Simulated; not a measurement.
**C2H4O2Si: one molecule under many settings**

How do the results and run time of C2H4O2Si respond when the settings are drawn wide?

Computed with an electronic-structure code, Gaussian basis. Level: the settings change from run to run.

**1. The molecule**

An earlier PBE0-D4 in a triple-zeta def2 set relaxation fixed the geometry.

SMILES `C=C1O[SiH2]O1`, 9 atoms, charge 0, spin multiplicity 1.

Atoms are counted from 1 here; the program's logs count them from 0.

Bond lengths: C1–C2 1.319 Å, C1–H6 1.079 Å, C1–H7 1.079 Å, C2–O3 1.381 Å, C2–O5 1.381 Å, O3–Si4 1.676 Å, Si4–O5 1.676 Å, Si4–H8 1.478 Å, Si4–H9 1.478 Å. Angles: C2–C1–H6 119.7°, C2–C1–H7 119.7°, H6–C1–H7 120.6°, C1–C2–O3 128.1°, C1–C2–O5 128.1°, O3–C2–O5 103.9°, C2–O3–Si4 87.6°, O3–Si4–O5 80.9°, O3–Si4–H8 115.3°, O3–Si4–H9 115.3°, O5–Si4–H8 115.3°, O5–Si4–H9 115.3°, H8–Si4–H9 111.5°, C2–O5–Si4 87.6°.

**2. SPW92/def2-TZVPD**

This run has charge -1, multiplicity 2, a grid of angular degree 47, relativity set to scalar.

Contents of in.yaml:

```yaml
crystal:
  periodic: [false, false, false]
  atoms:
    - {symbol: C, position_ang: [0.527269, 1.358452, -1.129590]}
    - {symbol: C, position_ang: [0.157266, 0.383060, -0.322927]}
    - {symbol: O, position_ang: [-0.585192, 0.473589, 0.838160]}
    - {symbol: Si, position_ang: [-0.439968, -1.190517, 0.978332]}
    - {symbol: O, position_ang: [0.421726, -0.967276, -0.442106]}
    - {symbol: H, position_ang: [0.243083, 2.374796, -0.904505]}
    - {symbol: H, position_ang: [1.111275, 1.132600, -2.008404]}
    - {symbol: H, position_ang: [-1.701058, -1.949586, 0.840824]}
    - {symbol: H, position_ang: [0.354099, -1.661519, 2.132915]}
basis:
  gaussian: {orbitals: def2-TZVPD, final_grid: {core_spheres: 20, valence_spheres: 16, degree: 47}}
total_charge: -1
magnetization: {spin_polarized: true, initial_magnetization: 1}
hamiltonian: {xc: {name: SPW92}, pseudopotentials: {relativity: scalar}}
```

Started as:

```bash
$ dft run in.yaml --threads 2 --pin off --events-out ev --progress --plain --max-ram 4352MiB
```

The program printed:

```text
Functional definition: SPW92
  name "SPW92"
  cite "Dirac, Proc. Camb. Phil. Soc. 26, 376 (1930) doi:10.1017/S0305004100016108"
  cite "Slater, Phys. Rev. 81, 385 (1951) doi:10.1103/PhysRev.81.385"
  cite "Perdew & Wang, Phys. Rev. B 45, 13244 (1992) doi:10.1103/PhysRevB.45.13244"
  exchange = slater_x
  correlation = pw_c
1195 factors; their error is unknown
mean field evaluation 1: about -14045.0430 eV, gradient 4.0e1 eV
mean field evaluation 2: about -14032.3142 eV, gradient 6.0e1 eV
mean field evaluation 4: about -14051.4877 eV, gradient 8.9e0 eV
mean field evaluation 8: about -14051.9926 eV, gradient 1.8e-1 eV
mean field evaluation 16: about -14051.9720 eV, gradient 5.0e-4 eV
mean field evaluation 32: about -14051.6184 eV, gradient 3.4e0 eV
mean field -14051.97194870 eV, -516.4004443459 hartree, gradient 6.3e-6 eV, S^2 0.750953; 8 other end points of the search recorded, 0 dependent functions left out
reference -14051.97199247 eV, -516.4004459546 hartree; 24, 23 occupied and 209, 210 virtual orbitals, 1195 factors
Total energy: -14051.97199247 eV, -516.4004459546 hartree
Relativity: scalar
```

Wall time 13 s (2 threads of Arm Neoverse V1, shared host); peak memory 0.77 GiB.

⟨S²⟩ 0.751.

**3. PBE0-DH/aug-cc-pVDZ**

Options: atoms shaken by 0.03 Å, high accuracy, the search for lower states set to off.

Contents of in.yaml:

```yaml
crystal:
  periodic: [false, false, false]
  atoms:
    - {symbol: C, position_ang: [0.545148, 1.376020, -1.059346]}
    - {symbol: C, position_ang: [0.178423, 0.390478, -0.361338]}
    - {symbol: O, position_ang: [-0.602418, 0.495019, 0.817796]}
    - {symbol: Si, position_ang: [-0.438397, -1.207809, 1.011271]}
    - {symbol: O, position_ang: [0.431280, -0.975567, -0.426066]}
    - {symbol: H, position_ang: [0.254217, 2.368514, -0.915843]}
    - {symbol: H, position_ang: [1.146439, 1.138307, -2.003529]}
    - {symbol: H, position_ang: [-1.693093, -1.912328, 0.866114]}
    - {symbol: H, position_ang: [0.384695, -1.679554, 2.098153]}
basis:
  gaussian: {orbitals: aug-cc-pVDZ}
hamiltonian: {xc: {name: PBE0-DH}}
accuracy: high
scf: {lower_state_search: off}
output: {forces: true}
```

The command is unchanged.

The program printed:

```text
Functional definition: PBE0-DH
  name "PBE0-DH"
  cite "Brémond & Adamo, J. Chem. Phys. 135, 024106 (2011) doi:10.1063/1.3604569"
  cite "Perdew, Burke & Ernzerhof, Phys. Rev. Lett. 77, 3865 (1996) doi:10.1103/PhysRevLett.77.3865"
  parameter a = 1/2
  parameter c = 1/8
  exchange = (1 - a)*pbe_x + a*exact_x
  correlation = (1 - c)*pbe_c + c*(mp2_os + mp2_ss)
these checks for a lower state are left out or cut short: starts, cluster_reference, orbital_swaps, neighbouring_geometries, increment
3066 factors; integrals over basis functions are off by at most 3.5e-9 eV
mean field evaluation 1: about -14090.6974 eV, gradient 5.4e1 eV
mean field evaluation 2: about -14091.0581 eV, gradient 5.4e1 eV
mean field evaluation 4: about -14096.8434 eV, gradient 6.2e0 eV
mean field evaluation 8: about -14096.9315 eV, gradient 5.7e-1 eV
mean field evaluation 16: about -14096.9322 eV, gradient 2.2e-4 eV
mean field -14096.93217509 eV, -518.0527021906 hartree, gradient 7.3e-8 eV, S^2 0.000000; 0 other end points of the search recorded, 0 dependent functions left out
9 core orbitals not correlated: weight in the atoms' cores, before any rotation towards them, 1.000 or more for the frozen orbitals, at most 0.000 for the correlated occupied ones
reference -14096.93217997 eV, -518.0527023700 hartree; 14, 14 occupied and 132, 132 virtual orbitals, 3066 factors
second order -25.56050840 eV of doubles, -0.00000000 eV of singles
the calculation of the forces begins
Total energy: -14100.12724352 eV, -518.1701187897 hartree
Atom 0 at     0.545148     1.376020    -1.059346 Å, force     2.960576     1.117988    -5.243706 eV/Å
Atom 1 at     0.178423     0.390478    -0.361338 Å, force    -2.075037    -3.541868     4.276321 eV/Å
Atom 2 at    -0.602418     0.495019     0.817796 Å, force     0.375870    -0.426373    -0.384044 eV/Å
Atom 3 at    -0.438397    -1.207809     1.011271 Å, force    -0.123996     1.112415    -0.447711 eV/Å
Atom 4 at     0.431280    -0.975567    -0.426066 Å, force     0.405100     0.615271    -0.911369 eV/Å
Atom 5 at     0.254217     2.368514    -0.915843 Å, force    -0.495612     1.371232     0.541672 eV/Å
Atom 6 at     1.146439     1.138307    -2.003529 Å, force    -0.843067     0.446039     1.500272 eV/Å
Atom 7 at    -1.693093    -1.912328     0.866114 Å, force    -0.612540    -0.457619    -0.018807 eV/Å
Atom 8 at     0.384695    -1.679554     2.098153 Å, force     0.408706    -0.237084     0.687373 eV/Å
Dipole moment:    -0.113897    -0.336920     0.256985 e Å
Checks for a lower state left out: starts, cluster_reference, orbital_swaps, neighbouring_geometries, increment
```

Wall time 44 s (2 threads of Arm Neoverse V1, shared host); peak memory 0.81 GiB.

Largest force 6.125 eV/Å, dipole 2.11 D.

**4. PBE0/aug-pcseg-2**

This run has charge +1, multiplicity 2, the search for lower states set to full.

Contents of in.yaml:

```yaml
crystal:
  periodic: [false, false, false]
  atoms:
    - {symbol: C, position_ang: [0.527269, 1.358452, -1.129590]}
    - {symbol: C, position_ang: [0.157266, 0.383060, -0.322927]}
    - {symbol: O, position_ang: [-0.585192, 0.473589, 0.838160]}
    - {symbol: Si, position_ang: [-0.439968, -1.190517, 0.978332]}
    - {symbol: O, position_ang: [0.421726, -0.967276, -0.442106]}
    - {symbol: H, position_ang: [0.243083, 2.374796, -0.904505]}
    - {symbol: H, position_ang: [1.111275, 1.132600, -2.008404]}
    - {symbol: H, position_ang: [-1.701058, -1.949586, 0.840824]}
    - {symbol: H, position_ang: [0.354099, -1.661519, 2.132915]}
basis:
  gaussian: {orbitals: aug-pcseg-2}
total_charge: 1
magnetization: {spin_polarized: true, initial_magnetization: 1}
hamiltonian: {xc: {name: PBE0}}
scf: {lower_state_search: full}
output: {forces: true}
```

The command is unchanged.

The program printed:

```text
Functional definition: PBE0
  name "PBE0"
  cite "Adamo & Barone, J. Chem. Phys. 110, 6158 (1999) doi:10.1063/1.478522"
  cite "Perdew, Burke & Ernzerhof, Phys. Rev. Lett. 77, 3865 (1996) doi:10.1103/PhysRevLett.77.3865"
  parent pbe
  parameter a = 0.25
  parameter kappa = 0.804
  parameter beta = 0.06672455060314922
  exchange = (1 - a)*pbe_x(kappa = kappa, mu = beta*pi^2/3) + a*exact_x
  correlation = pbe_c(beta = beta)
1382 factors; their error is unknown
mean field evaluation 1: about -14075.0665 eV, gradient 6.5e1 eV
mean field evaluation 2: about -13976.2327 eV, gradient 1.5e2 eV
mean field evaluation 4: about -14094.5345 eV, gradient 1.1e1 eV
mean field evaluation 8: about -14095.2055 eV, gradient 1.9e-1 eV
mean field evaluation 16: about -14095.2428 eV, gradient 4.4e-3 eV
mean field evaluation 32: about -14075.2143 eV, gradient 4.3e1 eV
mean field evaluation 64: about -14095.2010 eV, gradient 6.6e-1 eV
mean field evaluation 96: about -14095.2428 eV, gradient 3.0e-4 eV
mean field -14095.24278239 eV, -517.9906181540 hartree, gradient 3.1e-5 eV, S^2 0.755197; 4 other end points of the search recorded, 0 dependent functions left out
the calculation of the forces begins
reference -14095.24282290 eV, -517.9906196427 hartree; 23, 22 occupied and 303, 304 virtual orbitals, 1382 factors
Total energy: -14095.24282290 eV, -517.9906196427 hartree
Atom 0 at     0.527269     1.358452    -1.129590 Å, force     1.000739     2.637729    -2.181564 eV/Å
Atom 1 at     0.157266     0.383060    -0.322927 Å, force    -2.093776    -5.519070     4.564669 eV/Å
Atom 2 at    -0.585192     0.473589     0.838160 Å, force     1.300736     1.395701    -2.381456 eV/Å
Atom 3 at    -0.439968    -1.190517     0.978332 Å, force    -0.754999    -1.989445     1.645201 eV/Å
Atom 4 at     0.421726    -0.967276    -0.442106 Å, force     0.301036     2.826328    -1.110475 eV/Å
Atom 5 at     0.243083     2.374796    -0.904505 Å, force    -0.026450     0.148908     0.008881 eV/Å
Atom 6 at     1.111275     1.132600    -2.008404 Å, force     0.081020    -0.005068    -0.127727 eV/Å
Atom 7 at    -1.701058    -1.949586     0.840824 Å, force     0.055638     0.246774    -0.234027 eV/Å
Atom 8 at     0.354099    -1.661519     2.132915 Å, force     0.136055     0.258143    -0.183502 eV/Å
Dipole moment:     0.097984     0.258411    -0.213744 e Å
```

It took 65 s on 2 threads of Arm Neoverse V1, shared host; peak memory 1.7 GiB.

Largest force 7.462 eV/Å, ⟨S²⟩ 0.755.

**5. CAM-B3LYP/STO-3G**

Options: atoms shaken by 0.08 Å, D4 dispersion, relativity set to none, high accuracy.

Contents of in.yaml:

```yaml
crystal:
  periodic: [false, false, false]
  atoms:
    - {symbol: C, position_ang: [0.691288, 1.178705, -1.130677]}
    - {symbol: C, position_ang: [0.136814, 0.295186, -0.229668]}
    - {symbol: O, position_ang: [-0.503577, 0.447149, 0.896379]}
    - {symbol: Si, position_ang: [-0.448300, -1.268380, 1.083636]}
    - {symbol: O, position_ang: [0.523574, -0.875011, -0.355694]}
    - {symbol: H, position_ang: [0.170356, 2.434088, -0.856570]}
    - {symbol: H, position_ang: [1.264247, 1.000165, -2.084325]}
    - {symbol: H, position_ang: [-1.756382, -1.918037, 0.860834]}
    - {symbol: H, position_ang: [0.377653, -1.550399, 2.135136]}
basis:
  gaussian: {orbitals: STO-3G}
hamiltonian: {xc: {name: CAM-B3LYP}, dispersion: d4, pseudopotentials: {relativity: none}}
accuracy: high
output: {forces: true}
```

The command is unchanged.

The program printed:

```text
Functional definition: CAM-B3LYP
  name "CAM-B3LYP"
  cite "Yanai, Tew & Handy, Chem. Phys. Lett. 393, 51 (2004) doi:10.1016/j.cplett.2004.06.011"
  cite "Iikura, Tsuneda, Yanai & Hirao, J. Chem. Phys. 115, 3540 (2001) doi:10.1063/1.1383587"
  cite "Becke, Phys. Rev. A 38, 3098 (1988) doi:10.1103/PhysRevA.38.3098"
  cite "Lee, Yang & Parr, Phys. Rev. B 37, 785 (1988) doi:10.1103/PhysRevB.37.785"
  cite "Vosko, Wilk & Nusair, Can. J. Phys. 58, 1200 (1980) doi:10.1139/p80-159"
  parameter alpha = 0.19
  parameter beta = 0.46
  parameter omega = 0.33/bohr
  parameter ac = 0.81
  # Exact exchange under (alpha + beta erf(omega r))/r, Becke's under what is left of 1/r.
  exchange = (1 - alpha - beta)*b88_x + beta*b88_x_sr(omega) + alpha*exact_x + beta*exact_x_lr(omega)
  correlation = (1 - ac)*vwn5_c + ac*lyp_c
708 factors; integrals over basis functions are off by at most 2.7e-9 eV
249 factors; integrals over basis functions are off by at most 9.2e-10 eV
mean field evaluation 1: about -13925.2340 eV, gradient 3.5e1 eV
mean field evaluation 2: about -13926.7880 eV, gradient 3.1e1 eV
mean field evaluation 4: about -13929.4473 eV, gradient 1.7e0 eV
mean field evaluation 8: about -13929.3865 eV, gradient 5.1e-2 eV
mean field evaluation 16: about -13929.3865 eV, gradient 1.3e-5 eV
mean field -13929.38647705 eV, -511.8955113542 hartree, gradient 8.1e-8 eV, S^2 0.000000; 0 other end points of the search recorded, 0 dependent functions left out
the calculation of the forces begins
reference -13929.38649308 eV, -511.8955119435 hartree; 23, 23 occupied and 10, 10 virtual orbitals, 708 factors
Total energy: -13929.54061822 eV, -511.9011759378 hartree
Atom 0 at     0.691288     1.178705    -1.130677 Å, force    -3.879050     6.699251     2.030754 eV/Å
Atom 1 at     0.136814     0.295186    -0.229668 Å, force     3.228811    11.730268    -7.357331 eV/Å
Atom 2 at    -0.503577     0.447149     0.896379 Å, force    -4.147060     1.870563     5.336286 eV/Å
Atom 3 at    -0.448300    -1.268380     1.083636 Å, force    -0.934409     0.319012    -2.364637 eV/Å
Atom 4 at     0.523574    -0.875011    -0.355694 Å, force     2.244302   -14.115726     0.131034 eV/Å
Atom 5 at     0.170356     2.434088    -0.856570 Å, force     2.678987    -5.185125    -1.712894 eV/Å
Atom 6 at     1.264247     1.000165    -2.084325 Å, force    -0.951961    -0.115524     1.497559 eV/Å
Atom 7 at    -1.756382    -1.918037     0.860834 Å, force     0.832009    -0.002203     0.401710 eV/Å
Atom 8 at     0.377653    -1.550399     2.135136 Å, force     0.928371    -1.200515     2.037521 eV/Å
Dipole moment:    -0.356847    -0.786375     0.520514 e Å
```

Run time: 2.7 s. Hardware: 2 threads of Arm Neoverse V1, shared host.

Largest force 14.294 eV/Å, dipole 4.84 D.

**6. BLYP/aug-cc-pVDZ**

Set apart from the defaults: charge -1, multiplicity 2.

Contents of in.yaml:

```yaml
crystal:
  periodic: [false, false, false]
  atoms:
    - {symbol: C, position_ang: [0.527269, 1.358452, -1.129590]}
    - {symbol: C, position_ang: [0.157266, 0.383060, -0.322927]}
    - {symbol: O, position_ang: [-0.585192, 0.473589, 0.838160]}
    - {symbol: Si, position_ang: [-0.439968, -1.190517, 0.978332]}
    - {symbol: O, position_ang: [0.421726, -0.967276, -0.442106]}
    - {symbol: H, position_ang: [0.243083, 2.374796, -0.904505]}
    - {symbol: H, position_ang: [1.111275, 1.132600, -2.008404]}
    - {symbol: H, position_ang: [-1.701058, -1.949586, 0.840824]}
    - {symbol: H, position_ang: [0.354099, -1.661519, 2.132915]}
basis:
  gaussian: {orbitals: aug-cc-pVDZ}
total_charge: -1
magnetization: {spin_polarized: true, initial_magnetization: 1}
hamiltonian: {xc: {name: BLYP}}
output: {forces: true}
```

The command is unchanged.

The program printed:

```text
Functional definition: BLYP
  name "BLYP"
  cite "Becke, Phys. Rev. A 38, 3098 (1988) doi:10.1103/PhysRevA.38.3098"
  cite "Lee, Yang & Parr, Phys. Rev. B 37, 785 (1988) doi:10.1103/PhysRevB.37.785"
  parameter beta = 0.0042
  parameter a = 0.04918
  parameter b = 0.132
  parameter c = 0.2533
  parameter d = 0.349
  exchange = b88_x(beta = beta)
  correlation = lyp_c(a = a, b = b, c = c, d = d)
1377 factors; their error is unknown
mean field evaluation 1: about -14101.4710 eV, gradient 4.1e1 eV
mean field evaluation 2: about -14088.3600 eV, gradient 6.0e1 eV
mean field evaluation 4: about -14108.7533 eV, gradient 1.1e1 eV
mean field evaluation 8: about -14109.6514 eV, gradient 2.3e-1 eV
mean field evaluation 16: about -14109.5936 eV, gradient 1.1e-3 eV
mean field evaluation 32: about -14108.2846 eV, gradient 6.2e0 eV
mean field evaluation 64: about -14109.5712 eV, gradient 6.5e-1 eV
mean field -14109.59363852 eV, -518.5180023895 hartree, gradient 8.7e-6 eV, S^2 0.750762; 10 other end points of the search recorded, 0 dependent functions left out
the calculation of the forces begins
reference -14109.59398188 eV, -518.5180150078 hartree; 24, 23 occupied and 131, 132 virtual orbitals, 1377 factors
Total energy: -14109.59398188 eV, -518.5180150078 hartree
Atom 0 at     0.527269     1.358452    -1.129590 Å, force     0.405721     1.069045    -0.884279 eV/Å
Atom 1 at     0.157266     0.383060    -0.322927 Å, force    -0.165785    -0.437159     0.361767 eV/Å
Atom 2 at    -0.585192     0.473589     0.838160 Å, force    -0.205386     2.596132    -0.252450 eV/Å
Atom 3 at    -0.439968    -1.190517     0.978332 Å, force    -1.496916    -3.943635     3.261036 eV/Å
Atom 4 at     0.421726    -0.967276    -0.442106 Å, force     1.338074     0.387726    -2.214982 eV/Å
Atom 5 at     0.243083     2.374796    -0.904505 Å, force    -0.092515     0.527001     0.029518 eV/Å
Atom 6 at     1.111275     1.132600    -2.008404 Å, force     0.286517    -0.015537    -0.452390 eV/Å
Atom 7 at    -1.701058    -1.949586     0.840824 Å, force    -0.303037    -0.129433    -0.092670 eV/Å
Atom 8 at     0.354099    -1.661519     2.132915 Å, force     0.233328    -0.054140     0.244450 eV/Å
Dipole moment:     0.329272     0.867552    -0.717413 e Å
```

It took 23 s on 2 threads of Arm Neoverse V1, shared host; peak memory 0.5 GiB.

Largest force 5.332 eV/Å, ⟨S²⟩ 0.751.

**7. LC-wPBE/6-31G**

Options: charge +1, multiplicity 2, atoms shaken by 0.15 Å, density fitting with def2-universal-jkfit.

Contents of in.yaml:

```yaml
crystal:
  periodic: [false, false, false]
  atoms:
    - {symbol: C, position_ang: [0.625412, 1.222371, -1.020351]}
    - {symbol: C, position_ang: [0.274519, 0.494144, -0.342752]}
    - {symbol: O, position_ang: [-0.810911, 0.422374, 1.002035]}
    - {symbol: Si, position_ang: [-0.684041, -1.117112, 0.989703]}
    - {symbol: O, position_ang: [0.219757, -1.077363, -0.318999]}
    - {symbol: H, position_ang: [0.184155, 2.477307, -0.825428]}
    - {symbol: H, position_ang: [1.119476, 1.014477, -1.885100]}
    - {symbol: H, position_ang: [-1.678896, -2.282528, 0.982586]}
    - {symbol: H, position_ang: [0.177728, -1.477116, 2.088384]}
basis:
  gaussian: {orbitals: 6-31G, fitting: {mean_field: def2-universal-jkfit}}
total_charge: 1
magnetization: {spin_polarized: true, initial_magnetization: 1}
hamiltonian: {xc: {name: LC-wPBE}}
```

Launched as before.

The program printed:

```text
Functional definition: LC-wPBE
  name "LC-wPBE"
  cite "Vydrov & Scuseria, J. Chem. Phys. 125, 234109 (2006) doi:10.1063/1.2409292"
  cite "Heyd & Scuseria, J. Chem. Phys. 120, 7274 (2004) doi:10.1063/1.1668634"
  cite "Ernzerhof & Perdew, J. Chem. Phys. 109, 3313 (1998) doi:10.1063/1.476928"
  cite "Perdew, Burke & Ernzerhof, Phys. Rev. Lett. 77, 3865 (1996) doi:10.1103/PhysRevLett.77.3865"
  parent pbe
  parameter omega = 0.4/bohr
  exchange = pbe_x_sr(omega) + exact_x_lr(omega)
  correlation = pbe_c
504 factors; integrals over basis functions are off by at most 8.2e-2 eV
504 factors; integrals over basis functions are off by at most 7.2e-7 eV
mean field evaluation 1: about -14068.2940 eV, gradient 5.7e1 eV
mean field evaluation 2: about -14062.8322 eV, gradient 7.1e1 eV
mean field evaluation 4: about -14081.8003 eV, gradient 6.8e0 eV
mean field evaluation 8: about -14082.0219 eV, gradient 1.6e-1 eV
mean field evaluation 16: about -14082.0219 eV, gradient 4.6e-3 eV
mean field evaluation 32: about -14081.7472 eV, gradient 1.3e0 eV
mean field -14082.02186555 eV, -517.5047584217 hartree, gradient 1.4e-5 eV, S^2 0.765286; 4 other end points of the search recorded, 0 dependent functions left out
reference -14082.02186556 eV, -517.5047584219 hartree; 23, 22 occupied and 34, 35 virtual orbitals, 504 factors
Total energy: -14082.02186556 eV, -517.5047584219 hartree
```

It took 3.5 s on 2 threads of Arm Neoverse V1, shared host.

⟨S²⟩ 0.765.

**8. r2SCAN0/pcseg-2**

This run has the search for lower states set to light.

Contents of in.yaml:

```yaml
crystal:
  periodic: [false, false, false]
  atoms:
    - {symbol: C, position_ang: [0.527269, 1.358452, -1.129590]}
    - {symbol: C, position_ang: [0.157266, 0.383060, -0.322927]}
    - {symbol: O, position_ang: [-0.585192, 0.473589, 0.838160]}
    - {symbol: Si, position_ang: [-0.439968, -1.190517, 0.978332]}
    - {symbol: O, position_ang: [0.421726, -0.967276, -0.442106]}
    - {symbol: H, position_ang: [0.243083, 2.374796, -0.904505]}
    - {symbol: H, position_ang: [1.111275, 1.132600, -2.008404]}
    - {symbol: H, position_ang: [-1.701058, -1.949586, 0.840824]}
    - {symbol: H, position_ang: [0.354099, -1.661519, 2.132915]}
basis:
  gaussian: {orbitals: pcseg-2}
hamiltonian: {xc: {name: r2SCAN0}}
scf: {lower_state_search: light}
```

The command is unchanged.

The program printed:

```text
Functional definition: r2SCAN0
  name "r2SCAN0"
  cite "Bursch, Neugebauer, Ehlert & Grimme, J. Chem. Phys. 156, 134105 (2022) doi:10.1063/5.0086040"
  cite "Furness, Kaplan, Ning, Perdew & Sun, J. Phys. Chem. Lett. 11, 8208 (2020) doi:10.1021/acs.jpclett.0c02405"
  cite "Furness, Kaplan, Ning, Perdew & Sun, J. Phys. Chem. Lett. 11, 9248 (2020) doi:10.1021/acs.jpclett.0c03077"
  parent r2scan
  parameter a = 0.25
  parameter k0 = 0.174
  parameter k1 = 0.065
  parameter a1 = 4.9479
  exchange = (1 - a)*r2scan_x(k0 = k0, k1 = k1, a1 = a1) + a*exact_x
  correlation = r2scan_c
1131 factors; their error is unknown
mean field evaluation 1: about -14102.3123 eV, gradient 6.1e1 eV
mean field evaluation 2: about -14100.3040 eV, gradient 6.8e1 eV
mean field evaluation 4: about -14109.1650 eV, gradient 2.9e0 eV
mean field evaluation 8: about -14109.1896 eV, gradient 7.5e-2 eV
mean field evaluation 16: about -14109.2397 eV, gradient 4.2e-5 eV
mean field -14109.23968888 eV, -518.5049949802 hartree, gradient 4.2e-5 eV, S^2 0.000000; 0 other end points of the search recorded, 0 dependent functions left out
reference -14109.23970117 eV, -518.5049954318 hartree; 23, 23 occupied and 187, 187 virtual orbitals, 1131 factors
Total energy: -14109.23970117 eV, -518.5049954318 hartree
```

It took 6.5 s on 2 threads of Arm Neoverse V1, shared host; peak memory 0.36 GiB.

(Part 1 of 2 ends here.)
